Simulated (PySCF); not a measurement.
**RbNa (SMILES [Na][Rb]): HF/3-21G**

What is the energy change on altering one bond length of RbNa at HF/3-21G? The job is set up through a Python script.

The calculation is run with PySCF 2.14.0.

4 further runs of the same task are left out: 1 that didn't finish, 3 set aside as unsound or not needed.

**What is known from experiment.**

For ²³Na⁸⁷Rb in its X ¹Σ⁺ ground state, two-photon Raman (STIRAP) spectroscopy of ultracold molecules at 335.2 G gives binding energies of 149.20997 ± 0.00009 THz for v = 0, J = 0 and 146.03718 ± 0.00009 THz for v = 1, J = 0 [1]. Both are measured from separated Na and Rb atoms, each in F = 1, M_F = 1 at that field, and the wavelength meter sets the uncertainty [1]. Their difference puts the first vibrational interval at 3.17279 THz.

Microwave and Raman spectra of the same species give a v = 0 rotational constant of 2.0896628 ± 0.0000004 GHz [1]. The hyperfine fit yields nuclear quadrupole couplings (eqQ) of −3.048 ± 0.013 MHz for ⁸⁷Rb and −0.139 ± 0.040 MHz for ²³Na, and a scalar nuclear spin–spin coupling c₄ of 6.56 ± 0.23 kHz, with the very small constants c_Na, c_Rb and c₃ held at literature values [1]. A static calculation at the potential minimum should give a well depth larger than the v = 0 binding energy by the zero-point energy, roughly 1.6 THz, and a rotational constant slightly above the v = 0 value.

Sources

[1] "High-resolution Internal State Control of Ultracold $^{23}$Na$^{87}$Rb Molecules" (2018, arXiv:1801.00108)

The runs below aren't set against these values.

## Step 1: The structure to begin with

RbNa has 2 atoms, charge 0, and is taken as a singlet. SMILES: `[Na][Rb]`. The shape comes from GFN2-xTB, which is rough for such elements, and wasn't checked as a minimum.

Bond lengths: Na1–Rb2 3.278 Å.

## Step 2: The energy at HF/3-21G

input.xyz

```xyz
2

Na     0.000000     0.000000     0.000000
Rb     0.000000     0.000000     3.278080
```

run.py

```python
# NaRb
from pyscf import gto

molecule = gto.Mole()
molecule.atom = 'input.xyz'
molecule.spin = 0
molecule.basis = '3-21g'
molecule.max_memory = 1860
molecule.verbose = 4
molecule.build()

myscf = molecule.RHF()
myscf.conv_tol = 1e-10
myscf.kernel()
if not myscf.converged:
    myscf = myscf.newton().run(myscf.mo_coeff, myscf.mo_occ)

e_final = myscf.e_tot
print('Final energy', e_final)
```

Command:

```
$ OMP_NUM_THREADS=1 python run.py
```

Log:

```text
PySCF version 2.14.0

[INPUT] num. atoms = 2
[INPUT] num. electrons = 48
[INPUT] charge = 0
[INPUT] spin (= nelec alpha-beta = 2S) = 0
[INPUT] symmetry False subgroup None
[INPUT] Mole.unit = angstrom
[INPUT] Symbol           X                Y                Z      unit          X                Y                Z       unit  Magmom
[INPUT]  1 Na     0.000000000000   0.000000000000   0.000000000000 AA    0.000000000000   0.000000000000   0.000000000000 Bohr   0.0
[INPUT]  2 Rb     0.000000000000   0.000000000000   3.278080000000 AA    0.000000000000   0.000000000000   6.194673414414 Bohr   0.0

nuclear repulsion = 65.7016072958683
number of shells = 19
number of NR pGTOs = 93
number of NR cGTOs = 39
basis = 3-21g
ecp = {}

******** <class 'pyscf.scf.hf.RHF'> ********
method = RHF
initial guess = minao
damping factor = 0
level_shift factor = 0
DIIS = <class 'pyscf.scf.diis.CDIIS'>
diis_start_cycle = 1
diis_space = 8
diis_damp = 0
SCF conv_tol = 1e-10
SCF conv_tol_grad = None
SCF max_cycles = 50
direct_scf = True
direct_scf_tol = 1e-13
Set gradient conv threshold to 1e-05
Initial guess from minao.
init E= -3082.03200665514
  HOMO = -0.146165037075263  LUMO = -0.0338345629143032  gap/eV = 3.05667
cycle= 1 E= -3085.54836739339  delta_E= -3.52  |g|= 0.04  |ddm|= 0.781
  HOMO = -0.143044114397161  LUMO = 0.00108357824632113  gap/eV = 3.92191
cycle= 2 E= -3085.54931473761  delta_E= -0.000947  |g|= 0.0063  |ddm|= 0.156
  HOMO = -0.144533047417666  LUMO = 0.000678838118121944  gap/eV = 3.95142
cycle= 3 E= -3085.54938832427  delta_E= -7.36e-05  |g|= 0.00166  |ddm|= 0.0415
  HOMO = -0.144558845010836  LUMO = 0.000667251967703897  gap/eV = 3.95180
cycle= 4 E= -3085.54939867443  delta_E= -1.04e-05  |g|= 0.000401  |ddm|= 0.0208
  HOMO = -0.144512604985717  LUMO = 0.00065250550772375  gap/eV = 3.95014
cycle= 5 E= -3085.54939945841  delta_E= -7.84e-07  |g|= 5.97e-05  |ddm|= 0.00811
  HOMO = -0.144508812032831  LUMO = 0.000639780571199261  gap/eV = 3.94969
cycle= 6 E= -3085.54939947352  delta_E= -1.51e-08  |g|= 6.29e-06  |ddm|= 0.00136
  HOMO = -0.144509363203561  LUMO = 0.000638646581513247  gap/eV = 3.94968
cycle= 7 E= -3085.54939947361  delta_E= -9.73e-11  |g|= 8.85e-07  |ddm|= 9.26e-05
  HOMO = -0.144509429995137  LUMO = 0.000638633794139226  gap/eV = 3.94968
Extra cycle  E= -3085.54939947362  delta_E= -1e-11  |g|= 3.47e-07  |ddm|= 1.3e-05
converged SCF energy = -3085.54939947362
Final energy -3085.549399473623
```

Run time: 0.9 s. Hardware: 1 thread of Arm Neoverse V1, shared host; peak memory 0.12 GiB.

## Step 3: The distorted shape

input.xyz

```xyz
2
NaRb
Na     0.000000     0.000000    -3.933720
Rb     0.000000     0.000000     3.278080
```

input.py

```python
from pyscf import gto

molecule = gto.M(
    atom='input.xyz',
    spin=0,
    basis='3-21g',
    max_memory=1860,
    verbose=3,
    charge=0,
)

calc0 = molecule.RHF()
calc0.conv_tol = 1e-10
calc0.kernel()
if not calc0.converged:
    calc0 = calc0.newton().run(calc0.mo_coeff, calc0.mo_occ)

energy = calc0.e_tot
print('E = %.10f Eh' % energy)
```

Command:

```
$ OMP_NUM_THREADS=1 python input.py
```

Log:

```text
converged SCF energy = -3085.52059952379
E = -3085.5205995238 Eh
```

Wall time 0.98 s (1 thread of Arm Neoverse V1, shared host); peak memory 0.12 GiB.

## Step 4: Summary of results

Level: HF/3-21G.

```
                                                           quantity           value
                                          first shape: total energy  -3085.54940 Eh
                                         first shape: dipole moment          4.30 D
                                           first shape: HOMO energy        -3.93 eV
                                           first shape: LUMO energy         0.02 eV
                                         first shape: HOMO–LUMO gap         3.95 eV
                                      distorted shape: total energy  -3085.52060 Eh
                                     distorted shape: dipole moment          7.63 D
                                       distorted shape: HOMO energy        -3.00 eV
                                       distorted shape: LUMO energy        -0.76 eV
                                     distorted shape: HOMO–LUMO gap         2.24 eV
energy change with the Na1–Rb2 bond stretched from 3.278 to 7.212 Å        0.784 eV
```

**Reading.** One bond (distorted shape) is far stretched, which a spin-restricted single reference describes badly; a broken-symmetry solution may lie lower. With the Na1–Rb2 bond stretched from 3.278 to 7.212 Å the energy rises by 0.78 eV (75.6 kJ/mol). The first shape isn't relaxed at this level, so the change isn't measured from a minimum. A restricted reference can't describe the breaking bond well at this length. Relativity is left out (first shape) although the molecule holds a heavy atom. Relativity is left out (distorted shape) although the molecule holds a heavy atom.
